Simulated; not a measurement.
# HfB2W3: a trial structure relaxed, part 3 of 3

Aim: relax a trial structure of HfB2W3 and see where it ends.

DFT PBE, scalar-relativistic, plane waves, PAW.

## (4) Final relaxation

The end of the coarse run is made exact in the group found at a tolerance of 0.06 Å and reduced to its primitive cell.

The input, input.yaml:

```yaml
crystal:
  lattice:
    - [3.9336745498, 0.0, 0.0]
    - [0.0, 3.9336745498, 0.0]
    - [0.0, 0.0, 5.5639485093]
  atoms:
    - { symbol: Hf, position: [0.0, 0.0, 0.5] }
    - { symbol: B, position: [0.0, 0.5, 0.2257860994] }
    - { symbol: B, position: [0.5, 0.0, 0.7742139006] }
    - { symbol: W, position: [0.5, 0.5, 0.0] }
    - { symbol: W, position: [0.0, 0.0, 0.0] }
    - { symbol: W, position: [0.5, 0.5, 0.5] }
basis:
  ecutwfc: 420
kpoints:
  mp_grid: { grid: [10, 10, 8] }
hamiltonian:
  xc: pbe
scf:
  occupations: { method: gaussian, width: 0.1 }
output:
  forces: true
  stress: true
  eigenvalues: true
  write_density: true
  write_potential: true
  elf: true
  volumetric_format: npy
relax:
  adjacent_minimum: "off"
  f_tol: 0.01
  max_steps: 80
  cell: { stress_tol: 0.05 }
```

On the command line:

```console
$ dft run input.yaml --threads 1 --pin off --max-ram 2560MiB --backend cpu --events-out ev --progress --plain --runs-dir out
```

Standard output:

```text
Warning: RAYON_NUM_THREADS=1 ignored (pool sized by the plan → 1); use --threads N
Engine: dft, x86_64-unknown-linux-gnu
Pseudopotentials: kind: paw
Pseudopotential: Hf, paw, valence charge 26, recommended cutoff 420 eV (normal), Hf.paw
Pseudopotential: B, paw, valence charge 3, recommended cutoff 420 eV (normal), B.paw
Pseudopotential: W, paw, valence charge 14, recommended cutoff 420 eV (normal), W.paw
Functional definition: PBE
  parameter kappa = 0.804
  parameter beta = 0.06672455060314922
  exchange = pbe_x(kappa = kappa, mu = beta*pi^2/3)
  correlation = pbe_c(beta = beta)
Crystal: 6 atoms, lattice volume = 86.095 Å³
Basis set: ecut = 420 eV, 1715 PW (Γ), exchange–correlation on 54×54×80 points (8 copies of the dense FFT grid, shifted against one another)
Bands: 45, of which v1, the nominal top of the filled ones, is band 37 counted from 1 (36 counted from 0)
Symmetry: 8 space group operations
Space group: P-4m2 (ITA 115), of the structure as read, at distance tolerance 4.4e-5 Å
k-points: 105 of 800 (time reversal used)
Non-local potential: Hf, projectors of the file, l = 0: 3, l = 1: 2, l = 2: 2, l = 3: 3
Non-local potential: B, projectors of the file, l = 0: 2, l = 1: 2, l = 2: 1
Non-local potential: W, projectors of the file, l = 0: 3, l = 1: 2, l = 2: 2, l = 3: 1
PAW form: soft (Blöchl's): semilocal exchange-correlation on the pseudo side does not see the compensation charge
PAW one-centre angular grid: Hf, 590 points (default); XC on 64 Gauss nodes
PAW one-centre angular grid: B, 110 points (default); XC on 64 Gauss nodes
PAW one-centre angular grid: W, 590 points (default); XC on 64 Gauss nodes
Initial density: superposition of atomic densities (neutral atoms: chi_scale 0, normalization atom), corrected by the library's trained network
Initial wavefunctions: pseudopotential atomic-orbital guess
Functional: x = pbe(κ = 0.804, μ = 0.2195149727645171), c = pbe(β = 0.06672455060314922)
SCF iter   1: F=—  HF=-47186.190438 eV  |F-HF|=—  |Δ(HF+E_count)|=         —  Δρ=7.06e-3  dr2=4.87e-2  ethr=1.77e-3  ⟨swp⟩=5.4  Hψ=18407  notcnv=0
preconditioner: auto → Kerker (q_TF=auto, 2.660 Å⁻¹)  [metal: Δε(μ)=0.006 eV  Ē_g=8.211 eV  σ=0.100 eV  W_gap=0.03  n_scr=28 (ndim 8)  ℏωp=25.9 eV  f_vac=0.000  D(μ)=3.43/eV (n_scr^D=28)]
SCF iter   2: F=—  HF=-47186.183473 eV  |F-HF|=—  |Δ(HF+E_count)|=   6.97e-3  Δρ=4.11e-3  dr2=1.83e-2  ethr=6.58e-5  ⟨swp⟩=1.0  Hψ=5565  notcnv=0
SCF iter   3: F=—  HF=-47186.179303 eV  |F-HF|=—  |Δ(HF+E_count)|=   4.17e-3  Δρ=7.28e-4  dr2=7.14e-4  ethr=2.47e-5  ⟨swp⟩=2.0  Hψ=5986  notcnv=0
SCF iter   4: F=—  HF=-47186.179296 eV  |F-HF|=—  |Δ(HF+E_count)|=   7.46e-6  Δρ=3.92e-4  dr2=1.62e-4  ethr=9.65e-7  ⟨swp⟩=2.0  Hψ=7966  notcnv=0
SCF iter   5: F=—  HF=-47186.179095 eV  |F-HF|=—  |Δ(HF+E_count)|=   2.01e-4  Δρ=1.46e-4  dr2=1.74e-5  ethr=2.19e-7  ⟨swp⟩=2.1  Hψ=8129  notcnv=0
SCF iter   6: F=—  HF=-47186.179150 eV  |F-HF|=—  |Δ(HF+E_count)|=   5.52e-5  Δρ=4.52e-5  dr2=1.86e-6  ethr=2.35e-8  ⟨swp⟩=2.1  Hψ=5769  notcnv=0
SCF iter   7: F=-47186.179150 eV  HF=-47186.179150 eV  |F-HF|=7.98e-9  |Δ(HF+E_count)|=   2.85e-7  Δρ=7.86e-6  dr2=4.44e-8  ethr=1.35e-10  ⟨swp⟩=11.8  Hψ=33632  notcnv=0
SCF 1 converged in 7 iterations: F = -47186.179150 eV  dr2 = 4.44e-8
relax step   1: F+E_penalty+E_count = -47186.17915035 eV  Δ(F+E_penalty+E_count) = +0.000e0 eV  max|allowed force component| = 1.569e-1 eV/Å  Δτ_max = 0.0000 Å  P = +0.166 GPa  Ω = 86.095 Å³  (7 SCF iters, dr2 threshold 1.00e-7 eV, accepted)
Crystal: 6 atoms, lattice volume = 86.072 Å³
Initial density: handed on by an earlier stage of this run
Initial wavefunctions: those handed on with the density
iter 1 solved again at ethr=8.75e-6 eV; its pass at ethr=3.10e-3 eV (dr2=6.48e-3 eV) is discarded
SCF iter   1: F=—  HF=-47186.182633 eV  |F-HF|=—  |Δ(HF+E_count)|=         —  Δρ=1.62e-3  dr2=6.78e-3  ethr=8.75e-6  ⟨swp⟩=2.0  Hψ=20239  notcnv=0
preconditioner: auto → Kerker (q_TF=auto, 2.660 Å⁻¹)  [metal: Δε(μ)=0.008 eV  Ē_g=8.212 eV  σ=0.100 eV  W_gap=0.04  n_scr=28 (ndim 8)  ℏωp=25.9 eV  f_vac=0.000  D(μ)=3.47/eV (n_scr^D=28)]
SCF iter   2: F=—  HF=-47186.181957 eV  |F-HF|=—  |Δ(HF+E_count)|=   6.76e-4  Δρ=9.50e-4  dr2=2.33e-3  ethr=8.75e-6  ⟨swp⟩=1.0  Hψ=4725  notcnv=0
SCF iter   3: F=—  HF=-47186.181542 eV  |F-HF|=—  |Δ(HF+E_count)|=   4.15e-4  Δρ=1.36e-4  dr2=2.61e-5  ethr=3.15e-6  ⟨swp⟩=2.3  Hψ=6102  notcnv=0
SCF iter   4: F=—  HF=-47186.181579 eV  |F-HF|=—  |Δ(HF+E_count)|=   3.71e-5  Δρ=8.58e-5  dr2=5.38e-6  ethr=3.52e-8  ⟨swp⟩=2.0  Hψ=8282  notcnv=0
SCF iter   5: F=—  HF=-47186.181577 eV  |F-HF|=—  |Δ(HF+E_count)|=   2.14e-6  Δρ=2.95e-5  dr2=8.66e-7  ethr=7.26e-9  ⟨swp⟩=2.0  Hψ=6912  notcnv=0
SCF iter   6: F=-47186.181577 eV  HF=-47186.181577 eV  |F-HF|=4.63e-9  |Δ(HF+E_count)|=   4.05e-8  Δρ=5.75e-6  dr2=2.93e-8  ethr=8.11e-10  ⟨swp⟩=9.7  Hψ=31871  notcnv=0
SCF 2 converged in 6 iterations: F = -47186.181577 eV  dr2 = 2.93e-8
  Residual-converged pass: ⟨swp⟩=1.0  Hψ=5145  notcnv=0  max |occ|·‖R‖ = 7.1e-9 eV (tolerance 1.0e-8 eV)  dr2=2.93e-8  dr2_onsite=2.63e-9  max |Δocc| = 2.9e-11
relax step   2: F+E_penalty+E_count = -47186.18157659 eV  Δ(F+E_penalty+E_count) = -2.426e-3 eV  max|allowed force component| = 2.216e-2 eV/Å  Δτ_max = 0.0139 Å  P = +0.054 GPa  Ω = 86.072 Å³  energy of the carried Pulay correction = +1.490e-5 eV  (6 SCF iters, dr2 threshold 6.00e-7 eV, accepted)
Crystal: 6 atoms, lattice volume = 86.089 Å³
iter 1 solved again at ethr=1.39e-6 eV; its pass at ethr=3.10e-3 eV (dr2=1.03e-3 eV) is discarded
SCF iter   1: F=—  HF=-47186.182275 eV  |F-HF|=—  |Δ(HF+E_count)|=         —  Δρ=6.02e-4  dr2=1.02e-3  ethr=1.39e-6  ⟨swp⟩=2.0  Hψ=19761  notcnv=0
preconditioner: auto → Kerker (q_TF=auto, 2.660 Å⁻¹)  [metal: Δε(μ)=0.007 eV  Ē_g=8.207 eV  σ=0.100 eV  W_gap=0.04  n_scr=28 (ndim 8)  ℏωp=25.9 eV  f_vac=0.000  D(μ)=3.42/eV (n_scr^D=28)]
SCF iter   2: F=—  HF=-47186.182202 eV  |F-HF|=—  |Δ(HF+E_count)|=   7.35e-5  Δρ=3.41e-4  dr2=3.38e-4  ethr=1.38e-6  ⟨swp⟩=1.0  Hψ=4725  notcnv=0
SCF iter   3: F=—  HF=-47186.182211 eV  |F-HF|=—  |Δ(HF+E_count)|=   9.00e-6  Δρ=4.38e-5  dr2=2.94e-6  ethr=4.57e-7  ⟨swp⟩=1.2  Hψ=4747  notcnv=0
SCF iter   4: F=—  HF=-47186.182209 eV  |F-HF|=—  |Δ(HF+E_count)|=   1.12e-6  Δρ=3.19e-5  dr2=9.40e-7  ethr=3.98e-9  ⟨swp⟩=2.0  Hψ=8306  notcnv=0
iter 5 did not close the SCF: its close was put off for the readings that it lacked (scf_convergence_deferred on its scf_iter line)
SCF iter   5: F=-47186.182208 eV  HF=-47186.182209 eV  |F-HF|=5.07e-8  |Δ(HF+E_count)|=   9.88e-7  Δρ=1.19e-5  dr2=8.70e-8  ethr=1.27e-9  ⟨swp⟩=2.0  Hψ=8238  notcnv=0
SCF iter   6: F=-47186.182208 eV  HF=-47186.182208 eV  |F-HF|=1.18e-8  |Δ(HF+E_count)|=   1.36e-8  Δρ=2.63e-6  dr2=4.38e-9  ethr=1.18e-10  ⟨swp⟩=6.1  Hψ=30763  notcnv=0
SCF 3 converged in 6 iterations: F = -47186.182208 eV  dr2 = 4.38e-9
relax step   3: F+E_penalty+E_count = -47186.18220848 eV  Δ(F+E_penalty+E_count) = -6.319e-4 eV  max|allowed force component| = 5.212e-3 eV/Å  Δτ_max = 0.0025 Å  P = -0.012 GPa  Ω = 86.089 Å³  energy of the carried Pulay correction = +3.906e-6 eV  (6 SCF iters, dr2 threshold 6.00e-7 eV, accepted)
Initial wavefunctions: pseudopotential atomic-orbital guess (no wavefunctions were taken with the density)
iter 1 solved again at ethr=1.46e-8 eV; its pass at ethr=3.10e-3 eV (dr2=1.08e-5 eV) is discarded
SCF iter   1: F=—  HF=-47186.182164 eV  |F-HF|=—  |Δ(HF+E_count)|=         —  Δρ=1.14e-5  dr2=1.01e-8  ethr=1.46e-8  ⟨swp⟩=3.6  Hψ=32421  notcnv=0
preconditioner: auto → Kerker (q_TF=auto, 2.660 Å⁻¹)  [metal: Δε(μ)=0.002 eV  Ē_g=8.206 eV  σ=0.100 eV  W_gap=0.01  n_scr=28 (ndim 8)  ℏωp=25.9 eV  f_vac=0.000  D(μ)=3.45/eV (n_scr^D=28)]
SCF iter   2: F=—  HF=-47186.182212 eV  |F-HF|=—  |Δ(HF+E_count)|=   4.78e-5  Δρ=5.88e-6  dr2=2.69e-9  ethr=1.36e-11  ⟨swp⟩=3.0  Hψ=9625  notcnv=0
SCF iter   3: F=—  HF=-47186.182212 eV  |F-HF|=—  |Δ(HF+E_count)|=   4.21e-8  Δρ=3.46e-6  dr2=1.15e-9  ethr=3.64e-12  ⟨swp⟩=2.0  Hψ=6884  notcnv=0
SCF iter   4: F=—  HF=-47186.182212 eV  |F-HF|=—  |Δ(HF+E_count)|=   1.99e-8  Δρ=8.79e-7  dr2=1.69e-10  ethr=1.56e-12  ⟨swp⟩=2.0  Hψ=6931  notcnv=0
iter 5 did not close the SCF: its close was put off for the readings that it lacked (scf_convergence_deferred on its scf_iter line)
SCF iter   5: F=-47186.182212 eV  HF=-47186.182212 eV  |F-HF|=0.00e0  |Δ(HF+E_count)|=   1.17e-9  Δρ=1.28e-7  dr2=1.51e-11  ethr=1.00e-12  ⟨swp⟩=1.0  Hψ=4725  notcnv=0
SCF iter   6: F=-47186.182212 eV  HF=-47186.182212 eV  |F-HF|=1.46e-11  |Δ(HF+E_count)|=  7.28e-12  Δρ=2.09e-8  dr2=6.31e-13  ethr=1.00e-12  ⟨swp⟩=4.2  Hψ=19560  notcnv=0
SCF 4 converged in 6 iterations: F = -47186.182212 eV  dr2 = 6.31e-13
relax step   4: F+E_penalty+E_count = -47186.18221199 eV  Δ(F+E_penalty+E_count) = -3.511e-6 eV  max|allowed force component| = 5.207e-3 eV/Å  Δτ_max = 0.0000 Å  P = -0.012 GPa  Ω = 86.089 Å³  stress off target by 3.30e-2 GPa  SCF on the basis re-selected at this cell (its energy is not comparable with the rows above)  (6 SCF iters)
basis re-selected at this cell: Δ(F+E_penalty+E_count) = -3.511e-6 eV, ΔP = -0.000 GPa vs the last step (what re-selecting the basis moved, of the pressure what is left beyond the Pulay correction that the steps carried, after the strain that the cell walked since its last selection, with what the two solves' SCF thresholds leave and, on support functions, any second-order correction that the steps lacked; it is no measure of the basis error at this ecutwfc). This SCF's stress stands 3.30e-2 GPa from its target on what of the cell is left free (relax.cell.stress_tol is 5.00e-2 GPa) and its largest allowed force component is 5.21e-3 eV/Å (relax.f_tol is 1.00e-2 eV/Å): within both
SCF converged after 6 iterations
Free energy (F): -47186.182212 eV
Harris-Foulkes:  -47186.182212 eV  (|F-HF|=1.46e-11)
Internal energy: -47186.164964 eV  (E = F + TS)
E sigma→0 (E₀):  -47186.173588 eV
Entropy (-TS):   -0.017248 eV (-2.875 meV/atom)
Fermi energy:    19.239827 eV
--- Per-component energies (eV) ---
  E_band       = -281.889838
  E_kinetic    = 1873.563920
  E_local      = -8070.930756  (includes V_loc(G=0)·N_el)
  E_nonlocal   = -1215.971866
  E_hartree    = 3575.933422
  E_xc         = -1164.685422
  E_vxc        = -1058.425884  (∫ρ·V_xc dr)
  E_paw        = -32774.619468  (= ΣΔE_a)
  E_vpaw       = 1038.008094  (= ΣTr[D̂ρ^β])
  E_aug_tail   = -0.000185  (compensation charges beyond the density's cutoff)
  E_ewald      = -9409.454609
  E_smearing   = -0.017248  (= −TS)
  E_closure    = 0.000000  (closes the sum)
  Σ components = -47186.182212   (vs F -47186.182212, Δ=0.00e0)
--- Forces (eV/Å), atoms counted from 1 ---
  atom   1  Hf    -0.00000000     0.00000000     0.00000000
  atom   2  B     -0.00000000     0.00000000     0.00520671
  atom   3  B     -0.00000000     0.00000000    -0.00520671
  atom   4  W     -0.00000000     0.00000000     0.00000000
  atom   5  W      0.00000000    -0.00000000    -0.00000000
  atom   6  W      0.00000000    -0.00000000    -0.00000000
  max |Σ_I F_I| component: 1.37e-16 eV/Å
--- Stress (GPa, compression-positive) ---
       -0.033046      -0.000000      -0.000000
       -0.000000      -0.033046       0.000000
       -0.000000       0.000000       0.029850
  P = ⅓ Tr σ = -0.0121 GPa (-0.121 kbar)
--- Band table (eV; the first three rows and the last of 105) ---
  k-point 0: bands = ["-55.0025", "-54.6637", "-54.5783", "-42.2296", "-19.5520", "-19.4988", "-19.4988", "-18.9430", "-18.8579", "-18.8579", "-18.7652", "-18.7652", "-18.6947", "-11.0159", "-10.9686", "-10.9686", "7.7613", "7.8116", "7.8127", "7.8127", "7.8137", "7.8257", "7.8257", "8.5156", "11.1636", "12.7165", "13.9556", "13.9556", "14.0885", "15.3548", "15.4906", "16.3375", "16.6267", "16.8247", "17.2553", "17.2553", "20.3873", "20.3873", "21.1393", "21.1393", "21.3655", "22.6081", "23.8607", "23.8607", "24.4243"]
  k-point 1: bands = ["-55.0023", "-54.6637", "-54.5785", "-42.2296", "-19.5261", "-19.4984", "-19.4984", "-18.9401", "-18.8579", "-18.8579", "-18.7656", "-18.7656", "-18.7232", "-11.0250", "-10.9688", "-10.9688", "7.7638", "7.8116", "7.8122", "7.8122", "7.8125", "7.8257", "7.8257", "8.6028", "11.0730", "12.6857", "14.0102", "14.0467", "14.0467", "15.3758", "15.5941", "16.4539", "16.7928", "16.8334", "17.1104", "17.1104", "20.0515", "20.0515", "21.5526", "21.6831", "21.6831", "22.6075", "23.5054", "23.5054", "24.2802"]
  k-point 2: bands = ["-55.0018", "-54.6637", "-54.5791", "-42.2298", "-19.4974", "-19.4974", "-19.4545", "-18.9339", "-18.8579", "-18.8579", "-18.8003", "-18.7668", "-18.7668", "-11.0470", "-10.9693", "-10.9693", "7.7683", "7.8096", "7.8110", "7.8110", "7.8115", "7.8257", "7.8257", "8.8520", "10.7967", "12.6634", "13.8157", "14.3128", "14.3128", "15.4304", "15.8743", "16.6823", "16.6823", "16.7032", "16.7118", "17.4316", "19.8470", "19.8470", "22.0760", "22.1740", "22.1740", "22.5691", "23.0469", "23.2254", "23.2254"]
  k-point 104: bands = ["-54.9933", "-54.6703", "-54.5791", "-42.2286", "-19.5984", "-19.5984", "-19.2798", "-18.9710", "-18.9274", "-18.8876", "-18.8876", "-18.7007", "-18.7007", "-11.0698", "-11.0005", "-11.0005", "7.7929", "7.8042", "7.8042", "7.8062", "7.8131", "7.8206", "7.8206", "11.4572", "11.4572", "13.7698", "13.9263", "14.5513", "14.9137", "15.6756", "15.6756", "17.3685", "17.5959", "17.5959", "17.7461", "17.8117", "18.1509", "19.1611", "19.7377", "19.8107", "20.7505", "20.7505", "21.1910", "21.1910", "21.8924"]
--- Relaxed structure (3 steps of the walk, 3 accepted, 1 SCFs on fresh bases) ---
  F+E_penalty+E_count = -47186.18221199 eV   max|allowed force component| = 5.207e-3 eV/Å   (the final SCF, on the basis selected at the relaxed cell)
  cell:  # Å, volume = 86.0892 Å³
    - [3.9371348250498466, 0.0, 7.29179622752322e-34]
    - [0.0, 3.9371348250498466, 0.0]
    - [1.03138117392833e-33, 0.0, 5.55377224452838]
  atoms:
    - { symbol: Hf, position: [-2.1904532810284385e-34, 0.0, 0.5] }
    - { symbol: B, position: [1.2750019097953643e-36, 0.5, 0.22874443952806725] }
    - { symbol: B, position: [0.5, 0.0, 0.7712555604719328] }
    - { symbol: W, position: [0.5, 0.5, -1.0691058840368783e-50] }
    - { symbol: W, position: [1.7263525858629255e-34, 0.0, 0.0] }
    - { symbol: W, position: [0.5, 0.5, 0.5] }
```

It took 2.8 min on 1 thread of Intel Xeon at 2.70GHz, shared host; peak memory 0.6 GiB.

Step by step:

```csv
step,energy from step 1 (eV/cell),largest force component (eV/Å),pressure (GPa),volume (Å³)
1,0.0000,0.1569,0.17,86.10
2,-0.0024,0.0222,0.05,86.07
3,-0.0031,0.0052,-0.01,86.09
4,-0.0031,0.0052,-0.01,86.09
```

Step 1 is the start. Step 4 repeats the geometry before it on a plane-wave basis chosen anew for that cell, so its energy need not be comparable with the rows above.

|  | before | after | change |
| --- | --- | --- | --- |
| a (Å) | 3.934 | 3.937 | +0.1 % |
| b (Å) | 3.934 | 3.937 | +0.1 % |
| c (Å) | 5.564 | 5.554 | -0.2 % |
| volume (Å³/atom) | 14.35 | 14.35 | 0.0 % |
| shortest distance (Å) | 2.334 | 2.343 | +0.4 % |
| space group (0.01 Å) | P-4m2 | P-4m2 | same |

Forces and stress were held to the start's 8 operations: a distortion of lower symmetry was not tested.

Density in a lattice plane of the grid's cell (edges 3.94 and 5.55 Å, at 0.000 of the third edge), which holds Hf and B and W.

Ten even steps from '0' (0.08 e/Å³) to '9' (35.53 e/Å³):
```
111000000000000011
110000000000000001
000000000000000000
000000000000000000
000000000000000000
000000000000000000
000000000000000000
221000000000000012
753100000000000135
984100000000000148
753100000000000135
221000000000000012
000000000000000000
000000000000000000
000000000000000000
000000000000000000
000000000000000000
110000000000000001
111000000000000011
011000000000000011
```
Columns run along the first of these edges and rows up along the second, over one cell in 18 and 20 even steps from the bottom left corner. Atoms in the plane (fractional): Hf at (1.00, 0.50), B at (0.50, 0.77), W at (0.00, 0.00).

ELF in the same plane.

Values, 12 rows by 8 columns:
```
0.64 0.56 0.23 0.62 0.62 0.62 0.23 0.56
0.55 0.33 0.55 0.58 0.14 0.58 0.55 0.33
0.39 0.41 0.65 0.40 0.01 0.40 0.65 0.41
0.44 0.23 0.30 0.63 0.51 0.63 0.30 0.23
0.84 0.66 0.14 0.49 0.69 0.49 0.14 0.66
0.76 0.82 0.24 0.28 0.51 0.28 0.24 0.82
0.84 0.70 0.13 0.19 0.35 0.19 0.13 0.70
0.44 0.23 0.08 0.18 0.26 0.18 0.08 0.23
0.39 0.31 0.21 0.22 0.23 0.22 0.21 0.31
0.55 0.30 0.13 0.20 0.24 0.20 0.13 0.30
0.64 0.64 0.12 0.22 0.30 0.22 0.12 0.64
0.00 0.64 0.24 0.36 0.47 0.36 0.24 0.64
```
Columns run along the first of these edges and rows up along the second, over one cell in 8 and 12 even steps from the bottom left corner. Atoms in the plane (fractional): Hf at (1.00, 0.50), B at (0.50, 0.77), W at (0.00, 0.00).

Both are smooth fields of the valence electrons: close to the nuclei they are not physical.

Maxima of ELF outside the ion cores: 0.72 on the B–W line, 0.8 Å from B.

## (5) Changed: xc revpbe, hubbard.sites [{species: Hf, l: d, u_eff: 1.0}], hubbard.double_counting fll

The input, input.yaml:

```yaml
crystal:
  lattice:
    - [3.937134825, 0.0, 0.0]
    - [0.0, 3.937134825, 0.0]
    - [0.0, 0.0, 5.5537722445]
  atoms:
    - { symbol: Hf, position: [0.0, 0.0, 0.5] }
    - { symbol: B, position: [0.0, 0.5, 0.2287444395] }
    - { symbol: B, position: [0.5, 0.0, 0.7712555605] }
    - { symbol: W, position: [0.5, 0.5, 0.0] }
    - { symbol: W, position: [0.0, 0.0, 0.0] }
    - { symbol: W, position: [0.5, 0.5, 0.5] }
basis:
  ecutwfc: 420
kpoints:
  mp_grid: { grid: [10, 10, 8] }
hamiltonian:
  xc: revpbe
  hubbard: { sites: [{ species: Hf, l: d, u_eff: 1.0 }], double_counting: fll }
scf:
  occupations: { method: gaussian, width: 0.1 }
output:
  forces: true
  eigenvalues: true
  stress: true
```

On the command line:

```console
$ dft run input.yaml --threads 1 --pin off --max-ram 2560MiB --backend cpu --events-out ev --progress --plain --runs-dir out
```

Standard output, shortened:

```text
Warning: RAYON_NUM_THREADS=1 ignored (pool sized by the plan → 1); use --threads N
Hf: projections on atomic orbitals take those of the free atom [Kr 4d10] 4f14 5s2 5p6 5d2 6s2, of charge +0.00 (hamiltonian.pseudopotentials.projection_atoms); the dataset's partial waves leave at most 4.9e-5 of an orbital's norm unspanned inside its sphere
[...]
  atom   3  B     -0.00000000     0.00000000     0.00595544
  atom   4  W     -0.00000000     0.00000000     0.00000000
  atom   5  W      0.00000000     0.00000000     0.00000000
  atom   6  W     -0.00000000     0.00000000     0.00000000
[...]
--- Stress (GPa, compression-positive) ---
        2.917827       0.000000       0.000000
        0.000000       2.917827       0.000000
       -0.000000       0.000000       3.071270
  P = ⅓ Tr σ = 2.9690 GPa (29.690 kbar)
--- Band table (eV; the first three rows and the last of 105) ---
[...]
Occupation matrices written to <dir>
```

It took 58 s on 1 thread of Intel Xeon at 2.70GHz, shared host; peak memory 0.83 GiB.

| run | ending | energy change | pressure (GPa) | gap (eV) | force (eV/Å) | cycles | time |
| --- | --- | --- | --- | --- | --- | --- | --- |
| step 4 | converged | - | 0.0 | 0.00 | 0.01 | - | 2.8 min |
| variant | converged | not comparable | 3.0 | 0.00 | 0.01 | 12 | 58 s |

A change of functional puts the total energy on another scale; the pressure goes from 0.0 to 3.0 GPa. The Hubbard U changed too.

## (6) Summary of results

What follows sums up all 3 parts. Changes of volume or cell count from the first structure of part 1.

| quantity | value |
| --- | --- |
| symmetry at the end (tolerance 0.05 Å) | space group P-4m2 (No. 115) |
| conventional cell | a = 3.937 Å, b = 3.937 Å, c = 5.554 Å, α = 90.00°, β = 90.00°, γ = 90.00° |
| volume | 14.35 Å³/atom |
| energy over the elements | +0.25 eV/atom |
| gap on the mesh | none (metal) |

**Reading.** The space group P-4m2 (No. 115) is kept, and the volume per atom shrinks by 13.1 % from the first guess. With a positive formation energy it can't be a ground state. No finished test with a distortion of lower symmetry is shown, so the end may be a saddle point. The runs treat Hf, W without spin-orbit coupling.
